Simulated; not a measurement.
# TiB: how much relativity matters, part 2 of 2

Aim: hold the cell of TiB and change the physics step by step: no relativity; spin-orbit coupling on.

DFT PBE; a database cell (COD). Earlier steps stand in the parts before.

## 4. Spin-orbit coupling on, PAW

File input.yaml:

```yaml
crystal:
  lattice:
    - [0.0, 2.101, 2.101]
    - [2.101, 0.0, 2.101]
    - [2.101, 2.101, 0.0]
  atoms:
    - { symbol: Ti, position: [0.75, 0.75, 0.75] }
    - { symbol: B, position: [0.0, 0.0, 0.0] }
kpoints:
  mp_grid: { grid: [13, 13, 13] }
  band_path:
    path:
      - [0.0, 0.0, 0.0]
      - [-0.5, -0.5, 0.0]
      - [-0.375, -0.375, 0.25]
      - [-0.375, 0.0, 0.375]
      - [0.0, 0.0, 0.0]
      - [0.0, 0.0, 0.5]
      - [-0.5, -0.25, 0.25]
      - [-0.5, -0.5, 0.0]
    npoints: 5
scf:
  occupations: { method: fermi_dirac, width: 0.05 }
hamiltonian:
  xc: pbe
  pseudopotentials: { kind: paw_fr }
output:
  forces: true
  stress: true
  eigenvalues: true
  efg: { contact_densities: true }
magnetization:
  noncollinear: true
  spin_orbit: true
```

Log:

```text
Engine: dft
Pseudopotentials: kind: paw_fr
Pseudopotential: Ti, paw_fr, valence charge 12, recommended cutoff 420 eV (normal)#standard-fr
Pseudopotential: B, paw_fr, valence charge 3, recommended cutoff 420 eV (normal)#standard-fr
Functional definition: PBE
  parameter kappa = 0.804
  parameter beta = 0.06672455060314922
  exchange = pbe_x(kappa = kappa, mu = beta*pi^2/3)
  correlation = pbe_c(beta = beta)
non-collinear run that drives no moment, with spin-orbit: no starting moment large enough to seed its density (crystal.atoms[].spin), no starting occupations that ask for one, no magnetisation constraint and no magnetic field, so the semilocal B_xc is pinned to zero
Crystal: 2 atoms, lattice volume = 18.548 Å³
Basis set: ecut = 420 eV, 339 PW (Γ), exchange–correlation on 40×40×40 points (8 copies of the dense FFT grid, shifted against one another)
Bands: 24, of which v1, the nominal top of the filled ones, is band 15 counted from 1 (14 counted from 0)
Symmetry: 24 space group operations + 24 with time reversal
Magnetic group: BNS 216.75 (UNI 1577), of the structure as read, at distance tolerance 2.6e-5 Å
k-points: 84 of 2197 (time reversal used)
Projection manifold: j_resolved (fully-relativistic pseudo-atomic orbitals)
Non-local potential: Ti, projectors of the file, l = 0: 3, l = 1: 4, l = 2: 6, l = 3: 2
Non-local potential: B, projectors of the file, l = 0: 2, l = 1: 4, l = 2: 2
PAW form: soft (Blöchl's): semilocal exchange-correlation on the pseudo side does not see the compensation charge
PAW one-centre angular grid: Ti, 590 points (default); XC on 96 Gauss nodes
PAW one-centre angular grid: B, 110 points (default); XC on 64 Gauss nodes
Initial density: superposition of atomic densities (chi_scale 0.1, normalization cell, long waves kept (reshape's long-wave potential 0.00 eV rms))
Initial wavefunctions: pseudopotential atomic-orbital guess
Functional: x = pbe(κ = 0.804, μ = 0.2195149727645171), c = pbe(β = 0.06672455060314922)
SCF iter   1: F=—  HF=-2652.421740 eV  |F-HF|=—  |Δ(HF+E_count)|=         —  Δρ=1.41e-1  dr2=4.15e0  dr2_m=0.00e0 (ungated)  ethr=3.10e-3  |M|=0.00e0 ∫|m|=0.00e0 μB  |m|>n=0.0e0 m-floor=0.0e0 τ_xc=0.0e0  β_m=0.30  ⟨swp⟩=5.1  Hψ=10119  notcnv=0  defer=3
preconditioner: auto → none  [metal: Δε(μ)=0.024 eV  Ē_g=21.172 eV  σ=0.050 eV  W_gap=0.12  n_scr=8 (ndim 8)  ℏωp=31.1 eV  f_vac=0.000  D(μ)=1.16/eV (n_scr^D=14)  sad-step TF]
SCF iter   2: F=—  HF=-2651.589998 eV  |F-HF|=—  |Δ(HF+E_count)|=   8.32e-1  Δρ=8.45e-2  dr2=1.49e0  dr2_m=0.00e0 (ungated)  ethr=3.10e-3  |M|=0.00e0 ∫|m|=0.00e0 μB  |m|>n=0.0e0 m-floor=0.0e0 τ_xc=0.0e0  β_m=0.50  ⟨swp⟩=2.4  Hψ=3758  notcnv=0  defer=266
SCF iter   3: F=—  HF=-2651.149575 eV  |F-HF|=—  |Δ(HF+E_count)|=   4.40e-1  Δρ=1.38e-2  dr2=3.11e-2  dr2_m=0.00e0 (ungated)  ethr=3.10e-3  |M|=0.00e0 ∫|m|=0.00e0 μB  |m|>n=0.0e0 m-floor=0.0e0 τ_xc=0.0e0  β_m=0.54  ⟨swp⟩=2.0  Hψ=2828  notcnv=0  defer=266
SCF iter   4: F=—  HF=-2651.149817 eV  |F-HF|=—  |Δ(HF+E_count)|=   2.43e-4  Δρ=3.44e-3  dr2=9.90e-4  dr2_m=0.00e0 (ungated)  ethr=2.07e-4  |M|=0.00e0 ∫|m|=0.00e0 μB  |m|>n=0.0e0 m-floor=0.0e0 τ_xc=0.0e0  β_m=0.70  ⟨swp⟩=2.3  Hψ=3157  notcnv=0  defer=268
SCF iter   5: F=—  HF=-2651.151221 eV  |F-HF|=—  |Δ(HF+E_count)|=   1.40e-3  Δρ=5.28e-4  dr2=4.87e-5  dr2_m=0.00e0 (ungated)  ethr=6.60e-6  |M|=0.00e0 ∫|m|=0.00e0 μB  |m|>n=0.0e0 m-floor=0.0e0 τ_xc=0.0e0  β_m=0.76  ⟨swp⟩=2.0  Hψ=3126  notcnv=0  defer=268
SCF iter   6: F=—  HF=-2651.151210 eV  |F-HF|=—  |Δ(HF+E_count)|=   1.14e-5  Δρ=5.65e-5  dr2=5.54e-7  dr2_m=0.00e0 (ungated)  ethr=3.25e-7  |M|=0.00e0 ∫|m|=0.00e0 μB  |m|>n=0.0e0 m-floor=0.0e0 τ_xc=0.0e0  β_m=0.83  ⟨swp⟩=2.0  Hψ=2517  notcnv=0  defer=268
SCF iter   7: F=-2651.151210 eV  HF=-2651.151210 eV  |F-HF|=4.23e-10  |Δ(HF+E_count)|=   6.47e-8  Δρ=4.18e-6  dr2=1.16e-9  dr2_m=0.00e0 (ungated)  ethr=6.67e-10  |M|=0.00e0 ∫|m|=0.00e0 μB  |m|>n=0.0e0 m-floor=0.0e0 τ_xc=0.0e0  ⟨swp⟩=9.3  Hψ=9626  notcnv=0
SCF 1 converged in 7 iterations: F = -2651.151210 eV  dr2 = 1.16e-9
NSCF: frozen V_eff on 36 k-points
SCF converged after 7 iterations
Magnetization: |M| = 0.0000 μB,  M = (+0.0000, +0.0000, +0.0000) μB
Absolute magnetization: 0.0000 μB (∫|m|)
  site 0: m = (+0.0000, +0.0000, +0.0000) μB, |m| = 0.0000 μB  (R = 0.75 Å)
  site 1: m = (+0.0000, +0.0000, +0.0000) μB, |m| = 0.0000 μB  (R = 0.75 Å)
Free energy (F): -2651.151210 eV
Harris-Foulkes:  -2651.151210 eV  (|F-HF|=4.23e-10)
Internal energy: -2651.143690 eV  (E = F + TS)
E sigma→0 (E₀):  -2651.147450 eV
Entropy (-TS):   -0.007520 eV (-3.760 meV/atom)
Fermi energy:    15.264230 eV
--- Per-component energies (eV) ---
  E_band       = -87.585741
  E_kinetic    = 343.025208
  E_local      = -798.690535  (includes V_loc(G=0)·N_el)
  E_nonlocal   = 26.750731
  E_hartree    = 344.511512
  E_xc         = -135.301131
  E_vxc        = -167.657690  (∫ρ·V_xc dr)
  E_paw        = -1130.565456  (= ΣΔE_a)
  E_vpaw       = -180.035740  (= ΣTr[D̂ρ^β])
  E_aug_tail   = 0.000109  (compensation charges beyond the density's cutoff)
  E_ewald      = -1300.874128
  E_smearing   = -0.007520  (= −TS)
  E_closure    = 0.000000  (closes the sum)
  Σ components = -2651.151210   (vs F -2651.151210, Δ=0.00e0)
--- Forces (eV/Å), atoms counted from 1 ---
  atom   1  Ti     0.00000000    -0.00000000     0.00000000
  atom   2  B     -0.00000000     0.00000000    -0.00000000
  max |Σ_I F_I| component: 3.98e-16 eV/Å
--- Stress (GPa, compression-positive) ---
      119.929852       0.000000      -0.000000
        0.000000     119.929852       0.000000
       -0.000000       0.000000     119.929852
  P = ⅓ Tr σ = 119.9299 GPa (1199.299 kbar)
--- PAW observables at the nuclei: V_zz in 10²¹ V/m², potentials from the cell's mean, atoms counted from 1 ---
  atom   1  Ti V_zz =    -0.000000   η = 0.0000   by run symmetry: forbidden
            electrostatic potential = -2536.051248 V   contact ρ = 56807.843541 e/Å³
  atom   2  B  V_zz =    -0.000000   η = 0.0000   by run symmetry: forbidden
            electrostatic potential = -335.206872 V   contact ρ = 491.687682 e/Å³
--- Band table (eV; the first three rows and the last of 84) ---
  k-point 0: bands = ["-39.4801", "-39.4801", "-16.0541", "-16.0541", "-15.4073", "-15.4073", "-15.4073", "-15.4073", "6.3699", "6.3699", "13.3530", "13.3530", "13.3530", "13.3530", "13.3604", "13.3604", "18.6009", "18.6009", "18.6009", "18.6009", "27.5568", "27.5568", "28.0565", "28.0565"]
  k-point 1: bands = ["-39.4734", "-39.4734", "-16.0741", "-16.0741", "-15.4412", "-15.4412", "-15.4142", "-15.4142", "6.5355", "6.5355", "13.2857", "13.2857", "13.4263", "13.4285", "13.4325", "13.4325", "18.5278", "18.5299", "18.5299", "18.5342", "27.5205", "27.5205", "27.9876", "27.9876"]
  k-point 2: bands = ["-39.4546", "-39.4546", "-16.1350", "-16.1350", "-15.5280", "-15.5280", "-15.4333", "-15.4333", "7.0085", "7.0085", "13.1068", "13.1068", "13.6175", "13.6218", "13.6252", "13.6252", "18.3906", "18.3922", "18.3922", "18.4024", "26.6332", "26.6332", "28.0804", "28.0984"]
  k-point 83: bands = ["-39.3230", "-39.3230", "-16.5140", "-16.4794", "-15.9566", "-15.9097", "-15.7819", "-15.7711", "11.0836", "11.1306", "11.8985", "11.9087", "14.7769", "14.7821", "15.9195", "15.9290", "17.2932", "17.3508", "19.2328", "19.2483", "21.2386", "21.2450", "22.7694", "22.7922"]
```

Wall time 8.5 s (1 thread, shared host).

Result: pressure 119.93 GPa; no gap.

## 5. Side by side

| run | pressure (GPa) | SCF cycles, all passes | time |
| --- | --- | --- | --- |
| no relativity, LAPW | 119.64 | 7 | 15 s |
| spin-orbit coupling on, LAPW | 119.92 | 7 | 76 s |
| spin-orbit coupling on, PAW | 119.93 | 7 | 8.5 s |

## 6. Summary of results

The summary covers parts 1 to 2.

```
                              quantity       value
         pressure, no relativity, LAPW  119.64 GPa
pressure, spin-orbit coupling on, LAPW  119.92 GPa
```

**Reading.** Going from no relativity to the run with spin-orbit coupling (scalar and spin-orbit effects together) moves the pressure by +0.28 GPa; the heaviest element has Z = 22. With spin-orbit coupling: in pressure, PAW differs from LAPW by less than 0.01 GPa.
